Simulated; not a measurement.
# W3N4: the cost of one run

Computed with an electronic-structure code (DFT PBEsol, scalar-relativistic, plane waves, PAW, unless a step's input says otherwise).

2 further runs of the same task are left out: 2 set aside as unsound or not needed. Runs told in other sessions of the task aren't counted.

## Step 1: The system as given

It takes space group Pm-3m (No. 221, cubic). Conventional cell: a = 4.180 Å, b = 4.180 Å, c = 4.180 Å, α = 90.00°, β = 90.00°, γ = 90.00°. Around W (site symmetry 4/mmm) lie 6 N at 2.09 Å. Around N (site symmetry m-3m) lie 6 W at 2.09 Å. N (site symmetry 4/mmm) is surrounded by 4 W at 2.09 Å.

Structure file:

```
W N
1.0
     4.17987    0.00000    0.00000
     0.00000    4.17987    0.00000
     0.00000    0.00000    4.17987
W N
3 4
Cartesian
  2.0899 2.0899 0.0000
  0.0000 2.0899 2.0899
  2.0899 0.0000 2.0899
  2.0899 2.0899 2.0899
  2.0899 0.0000 0.0000
  0.0000 2.0899 0.0000
  0.0000 0.0000 2.0899
```

This cell was relaxed beforehand with the same method: volume 10.43 Å³/atom, gap on the mesh none (metal).

## Step 2: The reference cell

Reference values: F = -32285.2234 eV; pressure -0.19 GPa; largest force 0.000 eV/Å; gap on the mesh none (metal). It was computed beforehand with the settings of the runs below.

## Step 3: The scan: a frozen normal mode

Mode 16 of the phonon run on this cell, counted from the lowest, is frozen in: each atom moves by x times its row below, so x is the largest displacement.

```
atom     ux     uy      uz
  W1  0.000  0.000   0.000
  W2  0.000  0.000  -0.080
  W3  0.000  0.000   0.080
  N4  0.000  0.000   0.000
  N5  0.000  0.000  -1.000
  N6  0.000  0.000   1.000
  N7  0.000  0.000   0.000
```

## Step 4: Point x = -0.200 Å

input.yaml reads:

```yaml
crystal:
  lattice:
    - [4.1798687717, 0.0, 0.0]
    - [0.0, 4.1798687717, 0.0]
    - [0.0, 0.0, 4.1798687717]
  atoms:
    - { symbol: W, position: [0.5, 0.5, 0.0] }
    - { symbol: W, position: [0.0, 0.5, 0.5038473842] }
    - { symbol: W, position: [0.5, 0.0, 0.4961526158] }
    - { symbol: "N", position: [0.5, 0.5, 0.5] }
    - { symbol: "N", position: [0.5, 0.0, 0.0478483921] }
    - { symbol: "N", position: [0.0, 0.5, -0.0478483921] }
    - { symbol: "N", position: [0.0, 0.0, 0.5] }
basis:
  ecutwfc: 420
kpoints:
  mp_grid: { grid: [10, 10, 10] }
hamiltonian:
  xc: pbesol
scf:
  occupations: { method: gaussian, width: 0.15 }
output:
  forces: true
  stress: true
  eigenvalues: true
  write_density: true
  write_potential: true
  elf: true
  volumetric_format: npy
```

Launch:

```bash
$ dft run input.yaml --threads 2 --pin off --max-ram 5120MiB --backend cpu --events-out ev --progress --plain --runs-dir out
```

Q: Estimate wall time and peak memory on 2 threads of AMD EPYC 9R45 (Zen 5), shared host.

About 8 s, with a peak of 0.57 GiB.
